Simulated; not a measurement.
# [Ni(MeOH)6]2+ (C₆H₂₄NiO₆ (+2)) (triplet): single points with varied inputs

How do the results and run time of [Ni(MeOH)6]2+ (C₆H₂₄NiO₆ (+2)) (triplet) respond when the settings are drawn wide?

Method: the settings change from run to run; program: unnamed code, Gaussian basis.

### 1 The geometry

The geometry comes from an earlier relaxation with PBE-D4/def2-SVP; it is a stationary point, not always the lowest conformer.

37 atoms, charge 2, spin multiplicity 3.

Atoms are counted from 1 here; the program's logs count them from 0.

Bond lengths: Ni1–O2 2.074 Å, Ni1–O8 2.097 Å, Ni1–O14 2.076 Å, Ni1–O20 2.075 Å, Ni1–O26 2.073 Å, Ni1–O32 2.095 Å, O2–C3 1.452 Å, O2–H4 0.977 Å, C3–H5 1.107 Å, C3–H6 1.104 Å, C3–H7 1.108 Å, O8–C9 1.450 Å, O8–H10 0.978 Å, C9–H11 1.110 Å, C9–H12 1.105 Å, C9–H13 1.108 Å, O14–C15 1.449 Å, O14–H16 0.977 Å and more. Angles: O2–Ni1–O8 171.9°, O2–Ni1–O14 93.2°, O2–Ni1–O20 90.4°, O2–Ni1–O26 87.2°, O2–Ni1–O32 95.1°, O8–Ni1–O14 94.5°, O8–Ni1–O20 81.8°, O8–Ni1–O26 95.2°, O8–Ni1–O32 83.5°, O14–Ni1–O20 175.3°, O14–Ni1–O26 90.4°, O14–Ni1–O32 82.3°, O20–Ni1–O26 92.8°, O20–Ni1–O32 94.3°, O26–Ni1–O32 172.5°, Ni1–O2–C3 123.2°, Ni1–O2–H4 117.5°, C3–O2–H4 108.5° and more.

Geometry (Å):

```xyz
37

Ni    0.00897   -0.23620   -0.22177
O     0.22338   -0.08293    1.83554
C     1.24298    0.73223    2.47076
H     0.10386   -0.89637    2.36320
H     1.00939    0.84566    3.54714
H     1.20832    1.72491    1.98928
H     2.25058    0.28840    2.34425
O    -0.46683   -0.52388   -2.24369
C    -1.18063    0.42300   -3.07871
H     0.21894   -0.96551   -2.78331
H    -0.52086    1.25002   -3.41587
H    -2.01435    0.82342   -2.47363
H    -1.59803   -0.09262   -3.96623
O     2.02822    0.09400   -0.57435
C     2.76728    1.31422   -0.82703
H     2.49696   -0.66342   -0.97559
H     3.79833    1.22264   -0.43208
H     2.24656    2.12411   -0.28688
H     2.80216    1.54781   -1.91112
O    -2.00352   -0.68439    0.00853
C    -2.78668   -0.95357    1.19666
H    -2.39475   -1.14749   -0.75788
H    -3.84663   -0.68306    1.02153
H    -2.38259   -0.31470    2.00167
H    -2.71892   -2.02094    1.49318
O    -0.34226    1.80688   -0.23553
C    -1.44918    2.42500    0.47239
H    -0.20780    2.28335   -1.07778
H    -1.29314    3.52017    0.51969
H    -1.44382    2.01648    1.49788
H    -2.41716    2.19799   -0.01696
O     0.60750   -2.24162   -0.32236
C     1.36627   -2.93940    0.69759
H    -0.03406   -2.86387   -0.71918
H     0.71966   -3.26005    1.54099
H     2.14204   -2.24016    1.05844
H     1.85986   -3.83014    0.26121
```

### 2 B97/6-31G

Options: charge +3, multiplicity 2, restricted open-shell orbitals.

The input, in.yaml:

```yaml
crystal:
  periodic: [false, false, false]
  atoms:
    - {symbol: Ni, position_ang: [0.008968, -0.236196, -0.221767]}
    - {symbol: O, position_ang: [0.223380, -0.082928, 1.835544]}
    - {symbol: C, position_ang: [1.242978, 0.732232, 2.470759]}
    - {symbol: H, position_ang: [0.103860, -0.896369, 2.363203]}
    - {symbol: H, position_ang: [1.009386, 0.845661, 3.547139]}
    - {symbol: H, position_ang: [1.208316, 1.724906, 1.989279]}
    - {symbol: H, position_ang: [2.250583, 0.288401, 2.344246]}
    - {symbol: O, position_ang: [-0.466833, -0.523878, -2.243686]}
    - {symbol: C, position_ang: [-1.180629, 0.422998, -3.078708]}
    - {symbol: H, position_ang: [0.218943, -0.965510, -2.783308]}
    - {symbol: H, position_ang: [-0.520862, 1.250019, -3.415871]}
    - {symbol: H, position_ang: [-2.014352, 0.823416, -2.473634]}
    - {symbol: H, position_ang: [-1.598025, -0.092624, -3.966234]}
    - {symbol: O, position_ang: [2.028216, 0.094002, -0.574349]}
    - {symbol: C, position_ang: [2.767277, 1.314225, -0.827031]}
    - {symbol: H, position_ang: [2.496963, -0.663424, -0.975592]}
    - {symbol: H, position_ang: [3.798331, 1.222638, -0.432085]}
    - {symbol: H, position_ang: [2.246565, 2.124114, -0.286879]}
    - {symbol: H, position_ang: [2.802164, 1.547813, -1.911125]}
    - {symbol: O, position_ang: [-2.003517, -0.684389, 0.008529]}
    - {symbol: C, position_ang: [-2.786685, -0.953569, 1.196664]}
    - {symbol: H, position_ang: [-2.394748, -1.147487, -0.757880]}
    - {symbol: H, position_ang: [-3.846631, -0.683057, 1.021532]}
    - {symbol: H, position_ang: [-2.382588, -0.314695, 2.001672]}
    - {symbol: H, position_ang: [-2.718924, -2.020943, 1.493177]}
    - {symbol: O, position_ang: [-0.342258, 1.806875, -0.235525]}
    - {symbol: C, position_ang: [-1.449180, 2.424998, 0.472388]}
    - {symbol: H, position_ang: [-0.207798, 2.283353, -1.077777]}
    - {symbol: H, position_ang: [-1.293136, 3.520169, 0.519693]}
    - {symbol: H, position_ang: [-1.443823, 2.016484, 1.497876]}
    - {symbol: H, position_ang: [-2.417165, 2.197988, -0.016961]}
    - {symbol: O, position_ang: [0.607496, -2.241618, -0.322362]}
    - {symbol: C, position_ang: [1.366267, -2.939400, 0.697591]}
    - {symbol: H, position_ang: [-0.034064, -2.863865, -0.719175]}
    - {symbol: H, position_ang: [0.719661, -3.260050, 1.540989]}
    - {symbol: H, position_ang: [2.142039, -2.240162, 1.058442]}
    - {symbol: H, position_ang: [1.859855, -3.830139, 0.261207]}
basis:
  gaussian: {orbitals: 6-31G}
total_charge: 3
magnetization: {spin_polarized: false, initial_magnetization: 1}
hamiltonian: {xc: {name: B97}}
scf: {omitted_lower_state_checks: [starts]}
output: {forces: true}
```

Started as:

```console
> dft run in.yaml --threads 2 --pin off --events-out ev --progress --plain --max-ram 31744MiB --backend cuda --devices 0, --max-vram 18GiB
```

What it wrote, cut to the lines that bear on the results:

```text
Functional definition: B97
  name "B97"
  cite "Becke, J. Chem. Phys. 107, 8554 (1997) doi:10.1063/1.475007"
[...]
      + integral(e_c_pw_opposite_spin*poly(b97_u_opposite, cos0, cos1, cos2))
[...]
2254 factors; integrals over basis functions are off by at most 2.0e-4 eV
[...]
mean field -59888.98500517 eV, -2200.8796047281 hartree, gradient 7.9e-6 eV, S^2 0.750000; 0 other end points of the search recorded, 0 dependent functions left out
[...]
reference -59888.98503877 eV, -2200.8796059629 hartree; 67, 66 occupied and 118, 119 virtual orbitals, 2254 factors
Total energy: -59888.98503877 eV, -2200.8796059629 hartree
Atom 0 at     0.008968    -0.236196    -0.221767 Å, force    -0.008699    -0.163806    -0.164592 eV/Å
Atom 1 at     0.223380    -0.082928     1.835544 Å, force    -0.620025    -0.881719    -0.863895 eV/Å
Atom 2 at     1.242978     0.732232     2.470759 Å, force     1.281725     1.411230     0.418684 eV/Å
Atom 3 at     0.103860    -0.896369     2.363203 Å, force    -0.245249    -0.160101    -0.037697 eV/Å
Atom 4 at     1.009386     0.845661     3.547139 Å, force     0.015190    -0.123818    -0.349717 eV/Å
Atom 5 at     1.208316     1.724906     1.989279 Å, force    -0.004546    -0.406323     0.276987 eV/Å
Atom 6 at     2.250583     0.288401     2.344246 Å, force    -0.435937     0.102593     0.125487 eV/Å
[...]
Atom 21 at    -2.394748    -1.147487    -0.757880 Å, force     0.264465     0.039561    -0.408799 eV/Å
Atom 22 at    -3.846631    -0.683057     1.021532 Å, force     0.341275     0.028695    -0.154742 eV/Å
Atom 23 at    -2.382588    -0.314695     2.001672 Å, force    -0.295397    -0.197571    -0.297851 eV/Å
Atom 24 at    -2.718924    -2.020943     1.493177 Å, force    -0.054911     0.440791    -0.225662 eV/Å
Atom 25 at    -0.342258     1.806875    -0.235525 Å, force     0.729430    -0.874438    -0.767080 eV/Å
Atom 26 at    -1.449180     2.424998     0.472388 Å, force    -1.379126     0.415684     1.305182 eV/Å
Atom 27 at    -0.207798     2.283353    -1.077777 Å, force     0.259069    -0.031434    -0.144377 eV/Å
Atom 28 at    -1.293136     3.520169     0.519693 Å, force     0.014758    -0.354766    -0.102995 eV/Å
Atom 29 at    -1.443823     2.016484     1.497876 Å, force     0.009376     0.246761    -0.428246 eV/Å
Atom 30 at    -2.417165     2.197988    -0.016961 Å, force     0.414793     0.164011     0.116198 eV/Å
Atom 31 at     0.607496    -2.241618    -0.322362 Å, force    -0.992470     0.833699    -0.649766 eV/Å
Atom 32 at     1.366267    -2.939400     0.697591 Å, force     1.151706    -0.575532     1.522407 eV/Å
Atom 33 at    -0.034064    -2.863865    -0.719175 Å, force    -0.036635     0.075176    -0.311978 eV/Å
Atom 34 at     0.719661    -3.260050     1.540989 Å, force     0.219875     0.076794    -0.404832 eV/Å
Atom 35 at     2.142039    -2.240162     1.058442 Å, force    -0.241016    -0.359140    -0.152273 eV/Å
Atom 36 at     1.859855    -3.830139     0.261207 Å, force    -0.210931     0.337062     0.055579 eV/Å
Dipole moment:     0.017962    -0.379690    -0.344120 e Å
Checks for a lower state left out: starts
```

Wall time 11 s (1 × H100 (card shared with other runs) with 2 threads of AMD EPYC 7R13, shared host); peak host memory 1.3 GiB.

Largest force 2.125 eV/Å.

### 3 SVWN5/6-31G*

Set apart from the defaults: charge +3, multiplicity 2, coordinates scaled by 1.05, relativity set to scalar, high accuracy, the search for lower states set to off.

The input, in.yaml:

```yaml
crystal:
  periodic: [false, false, false]
  atoms:
    - {symbol: Ni, position_ang: [0.009417, -0.248006, -0.232855]}
    - {symbol: O, position_ang: [0.234549, -0.087074, 1.927322]}
    - {symbol: C, position_ang: [1.305127, 0.768844, 2.594297]}
    - {symbol: H, position_ang: [0.109053, -0.941187, 2.481363]}
    - {symbol: H, position_ang: [1.059856, 0.887944, 3.724496]}
    - {symbol: H, position_ang: [1.268732, 1.811151, 2.088743]}
    - {symbol: H, position_ang: [2.363113, 0.302821, 2.461459]}
    - {symbol: O, position_ang: [-0.490175, -0.550072, -2.355870]}
    - {symbol: C, position_ang: [-1.239661, 0.444148, -3.232643]}
    - {symbol: H, position_ang: [0.229891, -1.013785, -2.922473]}
    - {symbol: H, position_ang: [-0.546905, 1.312520, -3.586665]}
    - {symbol: H, position_ang: [-2.115070, 0.864586, -2.597315]}
    - {symbol: H, position_ang: [-1.677926, -0.097255, -4.164546]}
    - {symbol: O, position_ang: [2.129627, 0.098702, -0.603067]}
    - {symbol: C, position_ang: [2.905641, 1.379936, -0.868383]}
    - {symbol: H, position_ang: [2.621811, -0.696595, -1.024371]}
    - {symbol: H, position_ang: [3.988248, 1.283770, -0.453689]}
    - {symbol: H, position_ang: [2.358894, 2.230319, -0.301223]}
    - {symbol: H, position_ang: [2.942272, 1.625204, -2.006681]}
    - {symbol: O, position_ang: [-2.103693, -0.718608, 0.008955]}
    - {symbol: C, position_ang: [-2.926019, -1.001248, 1.256497]}
    - {symbol: H, position_ang: [-2.514485, -1.204861, -0.795774]}
    - {symbol: H, position_ang: [-4.038962, -0.717209, 1.072609]}
    - {symbol: H, position_ang: [-2.501718, -0.330429, 2.101756]}
    - {symbol: H, position_ang: [-2.854870, -2.121990, 1.567836]}
    - {symbol: O, position_ang: [-0.359371, 1.897219, -0.247301]}
    - {symbol: C, position_ang: [-1.521639, 2.546248, 0.496007]}
    - {symbol: H, position_ang: [-0.218188, 2.397520, -1.131666]}
    - {symbol: H, position_ang: [-1.357793, 3.696177, 0.545678]}
    - {symbol: H, position_ang: [-1.516014, 2.117308, 1.572770]}
    - {symbol: H, position_ang: [-2.538024, 2.307887, -0.017809]}
    - {symbol: O, position_ang: [0.637870, -2.353699, -0.338480]}
    - {symbol: C, position_ang: [1.434580, -3.086370, 0.732471]}
    - {symbol: H, position_ang: [-0.035768, -3.007058, -0.755134]}
    - {symbol: H, position_ang: [0.755645, -3.423052, 1.618039]}
    - {symbol: H, position_ang: [2.249141, -2.352170, 1.111364]}
    - {symbol: H, position_ang: [1.952848, -4.021646, 0.274268]}
basis:
  gaussian: {orbitals: "6-31G*"}
total_charge: 3
magnetization: {spin_polarized: true, initial_magnetization: 1}
hamiltonian: {xc: {name: SVWN5}, pseudopotentials: {relativity: scalar}}
accuracy: high
scf: {lower_state_search: off}
output: {forces: true}
```

Same command.

What it wrote, cut to the lines that bear on the results:

```text
Functional definition: SVWN5
  name "SVWN5"
  cite "Dirac, Proc. Camb. Phil. Soc. 26, 376 (1930) doi:10.1017/S0305004100016108"
  cite "Slater, Phys. Rev. 81, 385 (1951) doi:10.1103/PhysRev.81.385"
  cite "Vosko, Wilk & Nusair, Can. J. Phys. 58, 1200 (1980) doi:10.1139/p80-159"
[...]
6577 factors; integrals over basis functions are off by at most 1.3e-7 eV
[...]
mean field -59959.66822788 eV, -2203.4771652518 hartree, gradient 2.4e-8 eV, S^2 1.295764; 0 other end points of the search recorded, 0 dependent functions left out
[...]
reference -59959.66823366 eV, -2203.4771654642 hartree; 67, 66 occupied and 197, 198 virtual orbitals, 6577 factors
Total energy: -59959.66823366 eV, -2203.4771654642 hartree
Relativity: scalar
Atom 0 at     0.009417    -0.248006    -0.232855 Å, force    -0.011259    -0.157919    -0.144857 eV/Å
[...]
Atom 29 at    -1.516014     2.117308     1.572770 Å, force     0.158928     0.469608    -1.564852 eV/Å
Atom 30 at    -2.538024     2.307887    -0.017809 Å, force     1.441377     0.301577     0.535652 eV/Å
Atom 31 at     0.637870    -2.353699    -0.338480 Å, force    -0.106805    -0.400686     0.480740 eV/Å
Atom 32 at     1.434580    -3.086370     0.732471 Å, force    -0.076604     0.256741     0.252395 eV/Å
Atom 33 at    -0.035768    -3.007058    -0.755134 Å, force     1.032594     0.931812     0.772461 eV/Å
Atom 34 at     0.755645    -3.423052     1.618039 Å, force     0.837954     0.444235    -1.352264 eV/Å
Atom 35 at     2.249141    -2.352170     1.111364 Å, force    -1.180293    -0.929243    -0.670449 eV/Å
Atom 36 at     1.952848    -4.021646     0.274268 Å, force    -0.803661     1.290962     0.421594 eV/Å
Dipole moment:     0.015927    -0.258500    -0.233202 e Å
Checks for a lower state left out: stability, starts, cluster_reference, orbital_swaps, neighbouring_geometries, increment
```

Wall time 13 s (1 × H100 (card shared with other runs) with 2 threads of AMD EPYC 7R13, shared host); peak host memory 1.6 GiB.

Largest force 1.659 eV/Å, ⟨S²⟩ 1.296. The spin excess of 0.55 shows a contaminated determinant.

(Continued in part 2 of 2.)
